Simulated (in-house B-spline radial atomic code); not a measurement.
**Eu³²⁺: ionisation energy by several methods**

How far do functionals differ on the ionisation energy of Eu³²⁺? Each run solves Eu³²⁺ and then the next ion ([Ar] 3d10 4s2).

Method: scalar-relativistic (X2C), several functionals, spin-polarised; spherical all-electron atom at the radial basis limit. Code: in-house B-spline radial atomic code version 1.

## (1) The system

```
element       : europium (Z = 63)
charge        : +32
electrons     : 31
configuration : [Ar] 3d10 4s2 4p1
nucleus       : Fermi, rms radius 5.112 fm
```

The outer shells:

[Ar] 3d10 4s2 4p1
```
[Ar] core
3d [↑↓][↑↓][↑↓][↑↓][↑↓]
4s [↑↓]
4p [↑ ][  ][  ]
```

Where spins are not typed, each open shell is filled with up spins first.

## (2) RPBE, a GGA

The run's settings:

```ini
Z = 63
electrons = 31.0
configuration = [Ar] 3d10 4s2 4p1
hamiltonian = x2c
method = rpbe,pbe
spin_polarised = True
nucleus = fermi
rms_radius = 5.1115
mass_number = 153
atomic_mass = 152.921236789
speed_of_light = 137.035999084
```

Results of the run (chosen fields of its result record, rounded):

```text
{
  "status": "converged",
  "scf [iteration, energy, orbital gradient]": [
    [1, -10194.1137809, 5.7],
    [2, -10278.8249332, 1.53],
    [3, -10284.334702, 0.563],
    [4, -10285.1341805, 0.211],
    [5, -10285.2521486, 0.0564],
    [6, -10285.2615253, 0.000636],
    [7, -10285.2615262, 7.67e-06],
    [8, -10285.2615262, 1.5e-07]
  ],
  "energy [hartree]": {"total": -10285.2615262, "kinetic": 11232.5579569, "nuclear": -23748.5847379, "coulomb": 2432.19348377, "xc": -201.428228963},
  "orbitals [hartree, bohr; first row names the columns]": [
    ["name", "occ", "eps", "<r>", "<r^2>", "<1/r>", "r_max"],
    ["1s up", 1.0, -1818.5942, 0.021609, 0.00064582, 75.196, 0.013357],
    ["1s down", 1.0, -1818.5668, 0.021609, 0.00064581, 75.197, 0.013357],
    ["2s up", 1.0, -335.88876, 0.094291, 0.010557, 17.365, 0.080348],
    ["2s down", 1.0, -335.87429, 0.09429, 0.010556, 17.365, 0.08035],
    ["2p up", 3.0, -304.72632, 0.083299, 0.0084823, 15.392, 0.064608],
    ["2p down", 3.0, -304.70151, 0.083301, 0.0084826, 15.391, 0.064613],
    ["3s up", 1.0, -106.51767, 0.2455, 0.068896, 6.3243, 0.2272],
    ["3s down", 1.0, -106.49052, 0.24544, 0.068852, 6.325, 0.22722],
    ["3p up", 3.0, -96.754377, 0.2429, 0.068332, 5.7762, 0.22209],
    ["3p down", 3.0, -96.72285, 0.24282, 0.068278, 5.7772, 0.22211],
    ["3d up", 5.0, -83.797339, 0.22019, 0.056695, 5.4419, 0.18098],
    ["3d down", 5.0, -83.767699, 0.22011, 0.056637, 5.4432, 0.18099],
    ["4s up", 1.0, -49.597635, 0.50048, 0.28137, 2.9895, 0.49178],
    ["4s down", 1.0, -49.398659, 0.50055, 0.28154, 2.9909, 0.4912],
    ["4p up", 1.0, -45.930014, 0.51152, 0.29573, 2.7773, 0.50242]
  ],
  "sum_r [bohr^k]": {"-1": 387.9645, "1": 6.393744, "2": 2.046182},
  "radius_at_0.001 [bohr]": 1.17,
  "radius_enclosing [bohr]": {"0.5": 0.1787, "0.9": 0.4015, "0.99": 0.7044},
  "slater [hartree]": {
    "F0(4s up,4s up)": 1.7892,
    "F0(4s up,4s down)": 1.7891,
    "F0(4s up,4p up)": 1.7695,
    "G1(4s up,4p up)": 1.1961,
    "F0(4s down,4s down)": 1.789,
    "F0(4s down,4p up)": 1.7694,
    "F0(4p up,4p up)": 1.7514,
    "F2(4p up,4p up)": 0.91321
  },
  "ionisation_energy [hartree]": 46.692749
}
```

It took 0.13 s on 1 thread, shared host.

The run also solves the next ion with the same method; the record keeps the difference, ionisation_energy. radius_at_0.001 is where the density falls to 0.001 electrons per bohr³.

Radial density 4πr²n(r) and radial functions P(r) = rR(r):

```csv
r (bohr),4πr²n,4s down,4p up
0.00166,12.33,0.2181,0.0087
0.00240,20.22,0.2779,0.0157
0.00346,31.81,0.3455,0.0284
0.00500,47.49,0.4150,0.0515
0.00722,65.39,0.4705,0.0923
0.0104,80.36,0.4839,0.1611
0.0151,85.25,0.4101,0.2732
0.0217,78.03,0.2059,0.4284
0.0314,72.72,-0.1505,0.6095
0.0454,89.07,-0.5551,0.7211
0.0655,109.4,-0.7222,0.5851
0.0946,93.50,-0.3063,0.0389
0.137,78.15,0.6129,-0.7469
0.197,91.78,1.0420,-0.9932
0.285,57.17,0.0239,-0.0106
0.412,17.83,-1.4817,1.4038
0.594,7.090,-1.4752,1.4952
0.858,0.7519,-0.4793,0.5407
1.24,0.006641,-0.0422,0.0559
1.79,1.988e-06,-0.0007,0.0011
```

Clear maxima of the radial density (full grid of the record): 0.015, 0.066, 0.20 bohr.

## (3) PBE, a GGA

The settings differ from step 2 so:

```diff
@@ -4,3 +4,3 @@
 hamiltonian = x2c
-method = rpbe,pbe
+method = pbe,pbe
 spin_polarised = True
```

Results of the run:

```text
{
  "status": "converged",
  "iterations": 8,
  "energy [hartree]": {"total": -10284.687139, "kinetic": 11231.6522043, "nuclear": -23747.6424576, "coulomb": 2432.14940491, "xc": -200.846290663},
  "orbitals [hartree, bohr; first row names the columns]": [
    ["name", "occ", "eps", "<r>"],
    ["1s up", 1.0, -1818.516, 0.021611],
    ["1s down", 1.0, -1818.4881, 0.021611],
    ["2s up", 1.0, -335.87393, 0.094298],
    ["2s down", 1.0, -335.85901, 0.094296],
    ["2p up", 3.0, -304.74051, 0.083297],
    ["2p down", 3.0, -304.7159, 0.083299],
    ["3s up", 1.0, -106.5081, 0.24554],
    ["3s down", 1.0, -106.47798, 0.24548],
    ["3p up", 3.0, -96.753528, 0.24292],
    ["3p down", 3.0, -96.719537, 0.24285],
    ["3d up", 5.0, -83.798206, 0.2202],
    ["3d down", 5.0, -83.766969, 0.22012],
    ["4s up", 1.0, -49.605105, 0.50043],
    ["4s down", 1.0, -49.42826, 0.50041],
    ["4p up", 1.0, -45.939857, 0.51142]
  ],
  "sum_r [bohr^k]": {"-1": 387.9463, "1": 6.393815, "2": 2.046105},
  "ionisation_energy [hartree]": 46.7117089
}
```

Wall time 0.13 s (1 thread, shared host).

## (4) BLYP, a GGA

The settings differ from step 3 so:

```diff
@@ -4,3 +4,3 @@
 hamiltonian = x2c
-method = pbe,pbe
+method = b88,lyp
 spin_polarised = True
```

Results of the run:

```text
{
  "status": "converged",
  "iterations": 8,
  "energy [hartree]": {"total": -10285.6512338, "kinetic": 11232.8485058, "nuclear": -23748.9231654, "coulomb": 2432.24071158, "xc": -201.817285765},
  "orbitals [hartree, bohr; first row names the columns]": [
    ["name", "occ", "eps", "<r>"],
    ["1s up", 1.0, -1818.737, 0.02161],
    ["1s down", 1.0, -1818.7089, 0.02161],
    ["2s up", 1.0, -335.90482, 0.094295],
    ["2s down", 1.0, -335.88961, 0.094294],
    ["2p up", 3.0, -304.78433, 0.08329],
    ["2p down", 3.0, -304.75971, 0.083292],
    ["3s up", 1.0, -106.49011, 0.24558],
    ["3s down", 1.0, -106.46057, 0.24552],
    ["3p up", 3.0, -96.741892, 0.24294],
    ["3p down", 3.0, -96.708553, 0.24287],
    ["3d up", 5.0, -83.790797, 0.2202],
    ["3d down", 5.0, -83.759996, 0.22012],
    ["4s up", 1.0, -49.620599, 0.50048],
    ["4s down", 1.0, -49.432676, 0.5002],
    ["4p up", 1.0, -45.957785, 0.51148]
  ],
  "sum_r [bohr^k]": {"-1": 387.9675, "1": 6.393844, "2": 2.046274},
  "ionisation_energy [hartree]": 46.7330718
}
```

Wall time 0.12 s (1 thread, shared host).

## (5) LDA (PW92)

The settings differ from step 4 so:

```diff
@@ -4,3 +4,3 @@
 hamiltonian = x2c
-method = b88,lyp
+method = lda,pw
 spin_polarised = True
```

Results of the run:

```text
{
  "status": "converged",
  "iterations": 8,
  "energy [hartree]": {"total": -10276.4012364, "kinetic": 11218.6088815, "nuclear": -23733.9889416, "coulomb": 2431.45156885, "xc": -192.472745132},
  "orbitals [hartree, bohr; first row names the columns]": [
    ["name", "occ", "eps", "<r>"],
    ["1s up", 1.0, -1816.6613, 0.021631],
    ["1s down", 1.0, -1816.6312, 0.021631],
    ["2s up", 1.0, -335.61813, 0.094374],
    ["2s down", 1.0, -335.59938, 0.094373],
    ["2p up", 3.0, -304.6682, 0.083325],
    ["2p down", 3.0, -304.6421, 0.083326],
    ["3s up", 1.0, -106.40453, 0.24581],
    ["3s down", 1.0, -106.37257, 0.24575],
    ["3p up", 3.0, -96.707957, 0.24308],
    ["3p down", 3.0, -96.673016, 0.243],
    ["3d up", 5.0, -83.792677, 0.22023],
    ["3d down", 5.0, -83.760788, 0.22015],
    ["4s up", 1.0, -49.613544, 0.50032],
    ["4s down", 1.0, -49.453449, 0.50022],
    ["4p up", 1.0, -45.965298, 0.51103]
  ],
  "sum_r [bohr^k]": {"-1": 387.7003, "1": 6.395245, "2": 2.046652},
  "ionisation_energy [hartree]": 46.7459897
}
```

It took 0.11 s on 1 thread, shared host.

## (6) OLYP, a GGA

The settings differ from step 5 so:

```diff
@@ -4,3 +4,3 @@
 hamiltonian = x2c
-method = lda,pw
+method = optx,lyp
 spin_polarised = True
```

Results of the run:

```text
{
  "status": "converged",
  "iterations": 8,
  "energy [hartree]": {"total": -10287.559917, "kinetic": 11234.1317789, "nuclear": -23751.3929131, "coulomb": 2433.49717041, "xc": -203.795953171},
  "orbitals [hartree, bohr; first row names the columns]": [
    ["name", "occ", "eps", "<r>"],
    ["1s up", 1.0, -1818.3748, 0.021614],
    ["1s down", 1.0, -1818.3454, 0.021614],
    ["2s up", 1.0, -336.116, 0.094297],
    ["2s down", 1.0, -336.09878, 0.094296],
    ["2p up", 3.0, -305.00507, 0.083295],
    ["2p down", 3.0, -304.97655, 0.083297],
    ["3s up", 1.0, -106.64179, 0.24541],
    ["3s down", 1.0, -106.6205, 0.24534],
    ["3p up", 3.0, -96.892645, 0.24275],
    ["3p down", 3.0, -96.865853, 0.24266],
    ["3d up", 5.0, -83.964559, 0.21996],
    ["3d down", 5.0, -83.937322, 0.21986],
    ["4s up", 1.0, -49.650069, 0.50027],
    ["4s down", 1.0, -49.373425, 0.50025],
    ["4p up", 1.0, -45.986376, 0.51123]
  ],
  "sum_r [bohr^k]": {"-1": 388.0016, "1": 6.389436, "2": 2.043402},
  "ionisation_energy [hartree]": 46.7238177
}
```

Run time: 0.12 s. Hardware: 1 thread, shared host.

## (7) Results

| method | rung | total energy (hartree) | ΔSCF (eV) | −ε highest (eV) | ΔSCF less tabulated (eV) |
| --- | --- | --- | --- | --- | --- |
| LDA (PW92) | LDA | -10276.4012 | 1272.02 | 1250.78 (4p up) | -23.98 |
| RPBE | GGA | -10285.2615 | 1270.57 | 1249.82 (4p up) | -25.43 |
| PBE | GGA | -10284.6871 | 1271.09 | 1250.09 (4p up) | -24.91 |
| BLYP | GGA | -10285.6512 | 1271.67 | 1250.58 (4p up) | -24.33 |
| OLYP | GGA | -10287.5599 | 1271.42 | 1251.35 (4p up) | -24.58 |

**Reading.** The tabulated ionisation energy is 1296 ± 4 eV (tabulated theoretical; NIST Atomic Spectra Database). LDA (PW92) comes nearest (-23.98 eV) and RPBE is farthest (-25.43 eV, 2.0 %). All methods miss on the same side by much the same amount, which points to something that they share. Relativistic terms that these runs lack can be as large as the gaps between close methods, so the nearest may be so by luck. PBE is off by -24.91 eV. Spin-orbit coupling is left out. Open shells are averaged (over orientations, and over spins where the run is restricted), while tables refer to the lowest levels.

Members of this set that are not shown: 2 used exact exchange with fractional occupations of an open shell, which is unsound here.

What each method cost (CPU seconds, one thread, shared host; runs marked * also made radial tables):

| method | CPU time | miss (eV) |
| --- | --- | --- |
| LDA (PW92) | 0.11 s | -23.98 |
| BLYP | 0.12 s | -24.33 |
| OLYP | 0.12 s | -24.58 |
| RPBE* | 0.13 s | -25.43 |
| PBE* | 0.13 s | -24.91 |
